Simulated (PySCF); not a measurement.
# Diboron tetrachloride (B₂Cl₄): NMR shifts, electronic excitations and K edges in gas and solvents

Aim: compute the NMR shifts, electronic excitations and K edges of Diboron tetrachloride (B₂Cl₄) (`ClB(Cl)B(Cl)Cl`), and see what a dielectric continuum does where one was used.

Computed with PySCF 2.14.0, with density-fitted response routines of our own, on a single molecule, in the gas phase or a continuum. Atoms are numbered from 0 throughout.

**What was measured.**

From NIST CCCBDB Release 22 (SRD 101), experimental dipoles, for the gas: dipole moment 0 D.

The runs below are set against these values where they give the same quantity.

### 1 The starting structure

6 atoms, charge 0, multiplicity 1; geometry from: GFN2-xTB.

Bonds of the start (Å): Cl0–B1 1.72, B1–Cl2 1.72, B1–B3 1.70, B3–Cl4 1.72, B3–Cl5 1.72.

### 2 Geometry optimisation at PBE0-D3(BJ)/def2-SVP

The job: settings as JSON, then the geometry in Å.

```
{"job": {"xc": "PBE0", "basis": "def2-SVP", "d3": "d3bj", "grid": 1, "kind": "geom"}, "charge": 0, "multiplicity": 1}
Cl    -1.728674    -1.138535    -0.966367
B     -0.824532     0.101199    -0.188179
Cl    -1.668240     1.550670     0.194784
B      0.825395    -0.098795     0.182322
Cl     1.338325    -0.795219     1.669818
Cl     2.060849     0.382670    -0.913952
```

On the command line:

```console
> OMP_NUM_THREADS=1 python probes_run.py task.json out
```

This one command runs all jobs of the session in turn.

What it wrote:

```text
step   0  E = -1889.38294111  max force = 0.015299
step   1  E = -1889.38495114  max force = 0.008661
step   2  E = -1889.38518973  max force = 0.001374
step   3  E = -1889.38519725  max force = 0.000710
step   4  E = -1889.38519901  max force = 0.000622
step   5  E = -1889.38519893  max force = 0.000738
step   6  E = -1889.38520305  max force = 0.000329
optimisation converged
```

It took 28 s on 1 thread, shared host.

Step by step:

```csv
step,energy from step 0 (eV),largest force component (eV/Å)
0,0.0000,0.7867
1,-0.0547,0.4454
2,-0.0612,0.0707
3,-0.0614,0.0365
4,-0.0614,0.0320
5,-0.0614,0.0379
6,-0.0616,0.0169
```

Distances of close pairs at the start and the end, largest changes first:

```csv
bond,before (Å),after (Å),change (Å)
Cl0–B1,1.720,1.747,+0.026
B3–Cl4,1.721,1.747,+0.026
B3–Cl5,1.720,1.746,+0.026
B1–Cl2,1.720,1.746,+0.026
B1–B3,1.703,1.693,-0.009
```

The end geometry stands in the next job.

```csv
at the end point,value
point group (found at 0.08 Å tolerance),D2d
"rotational constants (GHz, main isotopes)","1.591, 0.856, 0.848"
dipole moment (D),0.01
```

### 3 NMR shieldings: PBE0/pcSseg-1 in benzene

The job: settings as JSON, then the geometry in Å.

```
{"job": {"kind": "nmr", "xc": "PBE0", "basis": "pcSseg-1", "solvent": "benzene", "pop": true}, "charge": 0, "multiplicity": 1}
Cl    -1.371440    -1.217370    -0.967268
B     -0.555216     0.115752    -0.187916
Cl    -1.448935     1.575236     0.158665
B      1.084762    -0.012333     0.214132
Cl     1.576195    -0.659490     1.760343
Cl     2.303116     0.502332    -0.926457
```

Level: GIAO PBE0/pcSseg-1 NMR shielding, non-relativistic, IEF-PCM benzene.

What it wrote:

```text
coarse grid: 8672 points
cycle   1  E = -1889.8413372797  dE =  7.264e-01  |g| = 3.170e-01  |ddm| = 2.416e+00
cycle   2  E = -1889.8117639332  dE =  2.957e-02  |g| = 4.729e-01  |ddm| = 7.486e-01
cycle   3  E = -1889.8721836899  dE = -6.042e-02  |g| = 2.479e-02  |ddm| = 4.410e-01
cycle   4  E = -1889.8723239594  dE = -1.403e-04  |g| = 1.204e-02  |ddm| = 4.202e-02
cycle   5  E = -1889.8723597861  dE = -3.583e-05  |g| = 1.008e-03  |ddm| = 1.332e-02
cycle   6  E = -1889.8723600779  dE = -2.918e-07  |g| = 1.361e-04  |ddm| = 1.586e-03
final grid: 69400 points
cycle   7  E = -1889.8994916722  dE = -3.075e-05  |g| = 4.381e-03  |ddm| = 1.444e-02
cycle   8  E = -1889.8994917981  dE = -1.259e-07  |g| = 2.852e-03  |ddm| = 5.887e-03
cycle   9  E = -1889.8994934415  dE = -1.643e-06  |g| = 1.393e-03  |ddm| = 3.811e-03
cycle  10  E = -1889.8994939611  dE = -5.196e-07  |g| = 1.018e-04  |ddm| = 1.328e-03
cycle  11  E = -1889.8994939635  dE = -2.392e-09  |g| = 1.616e-05  |ddm| = 1.163e-04
cycle  12  E = -1889.8994939636  dE = -6.821e-11  |g| = 3.525e-06  |ddm| = 1.997e-05
converged SCF energy = -1889.8994939636

GIAO shielding tensors (ppm)
atom      isotropic    diamagn.    paramagn.     s11        s22        s33       span
  0 Cl     620.293    1147.129    -526.836    273.507    663.658    923.714    650.207
  1 B       36.590     189.442    -152.852    -13.146     22.540    100.377    113.524
  2 Cl     621.879    1147.065    -525.186    276.845    664.841    923.950    647.105
  3 B       36.496     190.082    -153.586    -13.228     22.410    100.306    113.533
  4 Cl     622.170    1146.786    -524.616    276.199    665.435    924.877    648.678
  5 Cl     620.358    1146.695    -526.337    272.851    663.449    924.773    651.923
```

Wall time 10 s (1 thread, shared host).

The references, computed at this level on geometries of the same kind, shield at (ppm): ¹¹B BF3·OEt2 101.0. Their shielding less the atom's gives the shift. The references are single molecules in the same continuum. Atoms listed in one row are averaged.

```csv
atoms,environment,σ (ppm),δ (ppm)
"Cl0, Cl2, Cl4, Cl5",chlorine bonded to B,621,–
"B1, B3","boron bonded to B, 2 Cl",36.5,64.5
```

The run also stored atomic charges by several schemes (e):

```csv
atoms,Mulliken,IAO,Hirshfeld,ESP fit
"Cl0, Cl2, Cl4, Cl5",-0.16,-0.02,-0.05,-0.07
"B1, B3",0.31,0.04,0.10,0.14
```

Mayer bond orders: Cl0–B1 1.18, B1–Cl2 1.19, B1–B3 0.93, B3–Cl4 1.19, B3–Cl5 1.18.

### 4 Nuclear shieldings: PBE0/pcSseg-1 in chloroform

The job: settings as JSON, then the geometry in Å.

```
{"job": {"kind": "nmr", "xc": "PBE0", "basis": "pcSseg-1", "solvent": "chloroform", "pop": false}, "charge": 0, "multiplicity": 1}
Cl    -1.371440    -1.217370    -0.967268
B     -0.555216     0.115752    -0.187916
Cl    -1.448935     1.575236     0.158665
B      1.084762    -0.012333     0.214132
Cl     1.576195    -0.659490     1.760343
Cl     2.303116     0.502332    -0.926457
```

With the program's defaults for keys left out, this is: GIAO PBE0/pcSseg-1 NMR shielding, non-relativistic, IEF-PCM chloroform.

What it wrote:

```text
coarse grid: 8672 points
cycle   1  E = -1889.8424831098  dE =  7.253e-01  |g| = 3.129e-01  |ddm| = 2.416e+00
cycle   2  E = -1889.8169959592  dE =  2.549e-02  |g| = 4.532e-01  |ddm| = 7.290e-01
cycle   3  E = -1889.8726393748  dE = -5.564e-02  |g| = 2.342e-02  |ddm| = 4.226e-01
cycle   4  E = -1889.8727667070  dE = -1.273e-04  |g| = 1.125e-02  |ddm| = 3.949e-02
cycle   5  E = -1889.8727984643  dE = -3.176e-05  |g| = 1.054e-03  |ddm| = 1.263e-02
cycle   6  E = -1889.8727987784  dE = -3.141e-07  |g| = 1.329e-04  |ddm| = 1.580e-03
final grid: 69400 points
cycle   7  E = -1889.8999297548  dE = -3.078e-05  |g| = 4.369e-03  |ddm| = 1.442e-02
cycle   8  E = -1889.8999300331  dE = -2.783e-07  |g| = 2.740e-03  |ddm| = 5.794e-03
cycle   9  E = -1889.8999315581  dE = -1.525e-06  |g| = 1.306e-03  |ddm| = 3.621e-03
cycle  10  E = -1889.8999320189  dE = -4.608e-07  |g| = 9.963e-05  |ddm| = 1.245e-03
cycle  11  E = -1889.8999320212  dE = -2.309e-09  |g| = 1.588e-05  |ddm| = 1.143e-04
cycle  12  E = -1889.8999320212  dE = -6.276e-11  |g| = 3.077e-06  |ddm| = 1.949e-05
converged SCF energy = -1889.8999320212

GIAO shielding tensors (ppm)
atom      isotropic    diamagn.    paramagn.     s11        s22        s33       span
  0 Cl     622.419    1147.141    -524.722    276.510    667.082    923.665    647.156
  1 B       36.608     189.411    -152.803    -13.188     22.688    100.325    113.514
  2 Cl     623.953    1147.076    -523.123    279.772    668.228    923.860    644.088
  3 B       36.516     190.050    -153.534    -13.259     22.554    100.253    113.512
  4 Cl     624.246    1146.796    -522.550    279.131    668.815    924.793    645.662
  5 Cl     622.464    1146.704    -524.240    275.825    666.838    924.729    648.903
```

Wall time 9.4 s (1 thread, shared host).

Key values: σ Cl0 623, B1 36.6 ppm (means over like atoms).

### 5 TDDFT and polarisability: CAM-B3LYP/def2-SVPD

The job: settings as JSON, then the geometry in Å.

```
{"job": {"kind": "uv", "xc": "CAM-B3LYP", "basis": "def2-SVPD", "dynamic": true, "nstates": 6, "ntriplets": 0}, "charge": 0, "multiplicity": 1}
Cl    -1.371440    -1.217370    -0.967268
B     -0.555216     0.115752    -0.187916
Cl    -1.448935     1.575236     0.158665
B      1.084762    -0.012333     0.214132
Cl     1.576195    -0.659490     1.760343
Cl     2.303116     0.502332    -0.926457
```

Method: TDDFT CAM-B3LYP/def2-SVPD, vertical, gas phase, core orbitals frozen in the response.

What it wrote:

```text
coarse grid: 8672 points
cycle   1  E = -1889.8271153345  dE =  7.902e-01  |g| = 4.368e-01  |ddm| = 3.224e+00
cycle   2  E = -1889.8073276637  dE =  1.979e-02  |g| = 5.519e-01  |ddm| = 1.391e+00
cycle   3  E = -1889.8919779457  dE = -8.465e-02  |g| = 2.043e-02  |ddm| = 7.684e-01
cycle   4  E = -1889.8922540665  dE = -2.761e-04  |g| = 7.560e-03  |ddm| = 7.396e-02
cycle   5  E = -1889.8922750944  dE = -2.103e-05  |g| = 1.643e-03  |ddm| = 2.104e-02
cycle   6  E = -1889.8922764386  dE = -1.344e-06  |g| = 1.791e-04  |ddm| = 4.257e-03
final grid: 69400 points
cycle   7  E = -1890.0860033327  dE = -1.103e-05  |g| = 2.098e-03  |ddm| = 3.207e-02
cycle   8  E = -1890.0860038365  dE = -5.039e-07  |g| = 1.541e-03  |ddm| = 5.183e-03
cycle   9  E = -1890.0860043665  dE = -5.300e-07  |g| = 3.078e-04  |ddm| = 2.439e-03
cycle  10  E = -1890.0860043958  dE = -2.932e-08  |g| = 7.233e-05  |ddm| = 5.594e-04
cycle  11  E = -1890.0860043978  dE = -1.992e-09  |g| = 8.918e-06  |ddm| = 1.453e-04
cycle  12  E = -1890.0860043978  dE = -4.093e-11  |g| = 3.147e-06  |ddm| = 2.337e-05
converged SCF energy = -1890.0860043978

Static polarisability (au): isotropic 80.962, principal 78.310 79.071 85.503

Singlet excitations
state   eV       nm        f      main configurations
  1   5.1703    239.8   0.00481   H->L 0.94
  2   5.2158    237.7   0.00478   H->L+1 0.94
  3   5.9113    209.7   0.00000   H-1->L 0.47, H-1->L+1 0.25, H-2->L+1 0.23
  4   5.9222    209.4   0.00002   H-2->L 0.52, H-1->L+1 0.25, H-2->L+1 0.20
  5   6.8562    180.8   0.10488   H-3->L 0.61, H-4->L+1 0.23, H-5->L 0.12
  6   6.8682    180.5   0.01221   H-2->L+1 0.35, H-1->L 0.34, H-1->L+1 0.10
```

Run time: 18 s. Hardware: 1 thread, shared host.

Frontier orbitals and where they lie:

```csv
orbital,eV,atoms
HOMO−3,-11.19,"Cl0 24 %, Cl2 24 %, Cl5 23 %"
HOMO−2,-10.91,"Cl5 42 %, Cl4 42 %, Cl0 5 %"
HOMO−1,-10.90,"Cl0 42 %, Cl2 42 %, Cl5 5 %"
HOMO,-10.02,"B1 17 %, B3 17 %, Cl5 16 %"
LUMO,-1.03,"B3 28 %, B1 25 %, Cl5 12 %"
LUMO+1,-0.98,"B1 28 %, B3 25 %, Cl0 12 %"
LUMO+2,0.54,"B3 28 %, B1 28 %, Cl4 11 %"
```

With each of the 6 states as a Gaussian band of 0.4 eV half-width at 1/e, the curve within the window shown has maxima at 239 nm (ε 390), 181 nm (ε 4,700) L/(mol cm). Beyond the last state computed it falls off for lack of states. The curve at chosen wavelengths:

nm, ε (L/mol/cm) and a bar:
```
      173       2593 ################
      177       4129 ##########################
      181       4739 ##############################
      185       4085 ##########################
      189       2740 #################
      193       1475 #########
      197        656 ####
      200        320 ##
      204        111 
      208         42 
      212         36 
      216         63 
      220        115 #
      224        187 #
      228        266 #
      232        335 ##
      236        378 ##
      240        385 ##
      244        359 ##
      247        322 ##
      251        260 #
      255        197 #
      259        140 #
      263         94 
      267         60 
      271         36
```

Ground-state properties from the same run:

```csv
property,computed,measured
dipole moment (D),0.01,0.00
polarisability (Å³),12.00,–
HOMO–LUMO gap (eV),8.99,–
−ε(HOMO) (eV),10.02,–
C6 with itself (au),2563,–
```

Measured: gas; NIST CCCBDB Release 22 (SRD 101), experimental dipoles.

### 6 Ultraviolet spectrum: CAM-B3LYP/def2-SVPD in benzene

The job: settings as JSON, then the geometry in Å.

```
{"job": {"kind": "uv", "xc": "CAM-B3LYP", "basis": "def2-SVPD", "solvent": "benzene", "nstates": 6, "ntriplets": 0}, "charge": 0, "multiplicity": 1}
Cl    -1.371440    -1.217370    -0.967268
B     -0.555216     0.115752    -0.187916
Cl    -1.448935     1.575236     0.158665
B      1.084762    -0.012333     0.214132
Cl     1.576195    -0.659490     1.760343
Cl     2.303116     0.502332    -0.926457
```

Method: TDDFT CAM-B3LYP/def2-SVPD, vertical, IEF-PCM benzene (non-equilibrium linear response), core orbitals frozen in the response.

What it wrote:

```text
coarse grid: 8672 points
cycle   1  E = -1889.8295102871  dE =  7.879e-01  |g| = 4.276e-01  |ddm| = 3.225e+00
cycle   2  E = -1889.8195574611  dE =  9.953e-03  |g| = 5.105e-01  |ddm| = 1.348e+00
cycle   3  E = -1889.8927169575  dE = -7.316e-02  |g| = 1.884e-02  |ddm| = 7.410e-01
cycle   4  E = -1889.8929828028  dE = -2.658e-04  |g| = 5.417e-03  |ddm| = 7.359e-02
cycle   5  E = -1889.8929955247  dE = -1.272e-05  |g| = 1.551e-03  |ddm| = 1.738e-02
cycle   6  E = -1889.8929965871  dE = -1.062e-06  |g| = 1.690e-04  |ddm| = 3.656e-03
final grid: 69400 points
cycle   7  E = -1890.0867222471  dE = -1.099e-05  |g| = 2.073e-03  |ddm| = 3.196e-02
cycle   8  E = -1890.0867227512  dE = -5.041e-07  |g| = 1.509e-03  |ddm| = 5.126e-03
cycle   9  E = -1890.0867232649  dE = -5.137e-07  |g| = 2.704e-04  |ddm| = 2.379e-03
cycle  10  E = -1890.0867232881  dE = -2.319e-08  |g| = 6.910e-05  |ddm| = 5.355e-04
cycle  11  E = -1890.0867232899  dE = -1.847e-09  |g| = 7.880e-06  |ddm| = 1.378e-04
cycle  12  E = -1890.0867232899  dE = -4.002e-11  |g| = 2.572e-06  |ddm| = 2.133e-05
converged SCF energy = -1890.0867232899

Static polarisability (au): isotropic 91.796, principal 89.370 90.289 95.728

Singlet excitations
state   eV       nm        f      main configurations
  1   5.1761    239.5   0.00749   H->L 0.95
  2   5.2218    237.4   0.00750   H->L+1 0.94
  3   5.9294    209.1   0.00000   H-1->L 0.47, H-1->L+1 0.24, H-2->L+1 0.24
  4   5.9398    208.7   0.00003   H-2->L 0.52, H-1->L+1 0.26, H-2->L+1 0.19
  5   6.8088    182.1   0.15850   H-3->L 0.62, H-4->L+1 0.26
  6   6.8288    181.6   0.15901   H-3->L+1 0.55, H-4->L 0.34
```

It took 15 s on 1 thread, shared host.

In short: HOMO -9.95 eV, LUMO -0.95 eV; lowest singlet 5.18 eV.

### 7 Ultraviolet spectrum: CAM-B3LYP/def2-SVPD in chloroform

The job: settings as JSON, then the geometry in Å.

```
{"job": {"kind": "uv", "xc": "CAM-B3LYP", "basis": "def2-SVPD", "solvent": "chloroform", "nstates": 6, "ntriplets": 0}, "charge": 0, "multiplicity": 1}
Cl    -1.371440    -1.217370    -0.967268
B     -0.555216     0.115752    -0.187916
Cl    -1.448935     1.575236     0.158665
B      1.084762    -0.012333     0.214132
Cl     1.576195    -0.659490     1.760343
Cl     2.303116     0.502332    -0.926457
```

With the program's defaults for keys left out, this is: TDDFT CAM-B3LYP/def2-SVPD, vertical, IEF-PCM chloroform (non-equilibrium linear response), core orbitals frozen in the response.

What it wrote:

```text
coarse grid: 8672 points
cycle   1  E = -1889.8309902314  dE =  7.865e-01  |g| = 4.223e-01  |ddm| = 3.226e+00
cycle   2  E = -1889.8261907254  dE =  4.800e-03  |g| = 4.873e-01  |ddm| = 1.323e+00
cycle   3  E = -1889.8931703521  dE = -6.698e-02  |g| = 1.816e-02  |ddm| = 7.260e-01
cycle   4  E = -1889.8934314617  dE = -2.611e-04  |g| = 4.323e-03  |ddm| = 7.455e-02
cycle   5  E = -1889.8934410765  dE = -9.615e-06  |g| = 1.423e-03  |ddm| = 1.583e-02
final grid: 69400 points
cycle   6  E = -1890.0871666127  dE = -1.188e-05  |g| = 2.332e-03  |ddm| = 3.317e-02
cycle   7  E = -1890.0871674979  dE = -8.851e-07  |g| = 1.350e-03  |ddm| = 5.541e-03
cycle   8  E = -1890.0871678869  dE = -3.891e-07  |g| = 1.632e-04  |ddm| = 2.113e-03
cycle   9  E = -1890.0871678946  dE = -7.698e-09  |g| = 8.194e-05  |ddm| = 3.617e-04
cycle  10  E = -1890.0871678969  dE = -2.237e-09  |g| = 8.063e-06  |ddm| = 1.510e-04
cycle  11  E = -1890.0871678969  dE = -4.138e-11  |g| = 2.671e-06  |ddm| = 2.204e-05
converged SCF energy = -1890.0871678969

Static polarisability (au): isotropic 99.134, principal 97.086 98.090 102.227

Singlet excitations
state   eV       nm        f      main configurations
  1   5.1880    239.0   0.00731   H->L 0.95
  2   5.2336    236.9   0.00731   H->L+1 0.94
  3   5.9432    208.6   0.00000   H-1->L 0.47, H-2->L+1 0.24, H-1->L+1 0.24
  4   5.9535    208.3   0.00003   H-2->L 0.52, H-1->L+1 0.26, H-2->L+1 0.19
  5   6.8224    181.7   0.15471   H-3->L 0.62, H-4->L+1 0.26
  6   6.8423    181.2   0.15520   H-3->L+1 0.55, H-4->L 0.34
```

Run time: 15 s. Hardware: 1 thread, shared host.

Key values: HOMO -9.93 eV, LUMO -0.91 eV; lowest singlet 5.19 eV.

### 8 Core excitations: BHandHLYP/def2-SVPD+aug-pcX-1

The job: settings as JSON, then the geometry in Å.

```
{"job": {"kind": "xas", "xc": "BHandHLYP", "basis": {"default": "aug-pcX-1", "H": "pcseg-1", "Cl": "def2-SVPD"}}, "charge": 0, "multiplicity": 1}
Cl    -1.371440    -1.217370    -0.967268
B     -0.555216     0.115752    -0.187916
Cl    -1.448935     1.575236     0.158665
B      1.084762    -0.012333     0.214132
Cl     1.576195    -0.659490     1.760343
Cl     2.303116     0.502332    -0.926457
```

Method: core-valence-separated TDA BHandHLYP/aug-pcX-1 H:pcseg-1 Cl:def2-SVPD, K edges, non-relativistic, gas phase.

What it wrote:

```text
coarse grid: 8672 points
cycle   1  E = -1889.8861504967  dE =  8.132e-01  |g| = 4.138e-01  |ddm| = 3.678e+00
cycle   2  E = -1889.8759551961  dE =  1.020e-02  |g| = 4.900e-01  |ddm| = 1.170e+00
cycle   3  E = -1889.9436718459  dE = -6.772e-02  |g| = 2.506e-02  |ddm| = 7.363e-01
cycle   4  E = -1889.9440014855  dE = -3.296e-04  |g| = 7.594e-03  |ddm| = 6.722e-02
cycle   5  E = -1889.9440210834  dE = -1.960e-05  |g| = 1.540e-03  |ddm| = 1.834e-02
cycle   6  E = -1889.9440221163  dE = -1.033e-06  |g| = 1.778e-04  |ddm| = 3.842e-03
final grid: 69400 points
cycle   7  E = -1890.0719472681  dE = -2.529e-05  |g| = 1.927e-03  |ddm| = 2.303e-02
cycle   8  E = -1890.0719476674  dE = -3.993e-07  |g| = 1.068e-03  |ddm| = 4.129e-03
cycle   9  E = -1890.0719479126  dE = -2.452e-07  |g| = 3.171e-04  |ddm| = 1.846e-03
cycle  10  E = -1890.0719479397  dE = -2.704e-08  |g| = 1.000e-04  |ddm| = 6.035e-04
cycle  11  E = -1890.0719479428  dE = -3.079e-09  |g| = 7.072e-06  |ddm| = 1.391e-04
cycle  12  E = -1890.0719479428  dE = -3.456e-11  |g| = 2.357e-06  |ddm| = 2.193e-05
converged SCF energy = -1890.0719479428

B K edge
   eV          f      from atoms
  187.670   0.09214   B1 B3
  187.671   0.09426   B3 B1
  190.905   0.01106   B1
  190.916   0.01107   B3
  193.207   0.04621   B3 B1
  193.226   0.00249   B1 B3
  194.067   0.00131   B1
  194.073   0.00054   B3
  194.441   0.06434   B1
  194.447   0.06438   B3
  194.703   0.02739   B1 B3
  194.713   0.00273   B3 B1
```

Run time: 8.7 s. Hardware: 1 thread, shared host.

### 9 Side by side: NMR shifts

Isotropic shieldings (ppm), means over like atoms, with basis size and wall time:

```csv
run,Cl0,B1,functions,time
PBE0/pcSseg-1 in benzene,621,36.5,130,10 s
PBE0/pcSseg-1 in chloroform,623,36.6,130,9.4 s
```

The continuum's effect on the ground state:

```csv
solvent,ε,polarisation energy (Eh),μ (D)
benzene,2.27,-0.0007,0.02
chloroform,4.71,-0.0012,0.02
```

### 10 Comparing the runs: electronic excitations

Excitations and ground-state properties, with basis size and wall time:

```csv
run,lowest singlet (eV),brightest (eV),f,gap (eV),α (Å³),μ (D),functions,time
CAM-B3LYP/def2-SVPD,5.17,6.86,0.105,8.99,12.00,0.01,148,18 s
CAM-B3LYP/def2-SVPD in benzene,5.18,6.83,0.159,9.01,13.60,0.02,148,15 s
CAM-B3LYP/def2-SVPD in chloroform,5.19,6.84,0.155,9.02,14.69,0.02,148,15 s
```

The continuum's effect on the ground state:

```csv
solvent,ε,polarisation energy (Eh),μ (D)
benzene,2.27,-0.0007,0.02
chloroform,4.71,-0.0012,0.02
```

### 11 Results

| quantity | value |
| --- | --- |
| point group | D2d |
| rotational constants (main isotopes) | 1.59, 0.86, 0.85 GHz |
| ¹¹B shifts against BF3·OEt2 (PBE0/pcSseg-1, benzene, means over atoms taken as alike) | 64.5 ppm |
| shieldings of Cl (PBE0/pcSseg-1, benzene, a mean where the table joins atoms) | Cl0 621.2 ppm |
| lowest singlet (CAM-B3LYP/def2-SVPD) | 5.17 eV (240 nm), f = 0.005 |
| brightest single state of those computed | state 5, 6.86 eV, f = 0.105 |
| B K edge | first line 187.67 eV, strongest 187.67 eV (f = 0.094) |
| range of the shielding of Cl0 | 621 to 623 ppm |
| range of the lowest singlet | 5.17 to 5.19 eV |

The optimisation took 6 steps and gained 0.062 eV; among the close pairs (by a distance rule), Cl0–B1 changed most, from 1.720 to 1.747 Å. At PBE0/pcSseg-1: The largest span, 649 ppm, is at Cl0, Cl2, Cl4, Cl5, where the paramagnetic term is -526 ppm. The lowest singlet, at 5.17 eV, is HOMO→LUMO 0.94 and is weak; of the 6 states computed, the strongest absorption comes from states 5 to 6 together at 6.86 eV (the last computed, so partners may be missing). The dipole moment, 0.01 D, compares with 0.00 D measured (one conformer here). At the B edge the strongest single line lifts a 1s electron of B3 into several orbitals, led by LUMO (weight 0.50), 0.0 eV above the first line. Absolute edge energies from this method are off by several eV; spacings are better. In ppm, Cl0 (with its like atoms) moves most: its shielding spreads over 2 ppm, from 621 (PBE0/pcSseg-1 in benzene) to 623 (PBE0/pcSseg-1 in chloroform). The continuum holds electrostatics alone: no hydrogen bonds to the solvent, and the gas-phase geometry is kept. The lowest singlet runs from 5.17 eV (CAM-B3LYP/def2-SVPD) to 5.19 eV (CAM-B3LYP/def2-SVPD in chloroform), while the orbital gap spans 8.99 to 9.02 eV. The lowest state need not be the same one in every run.
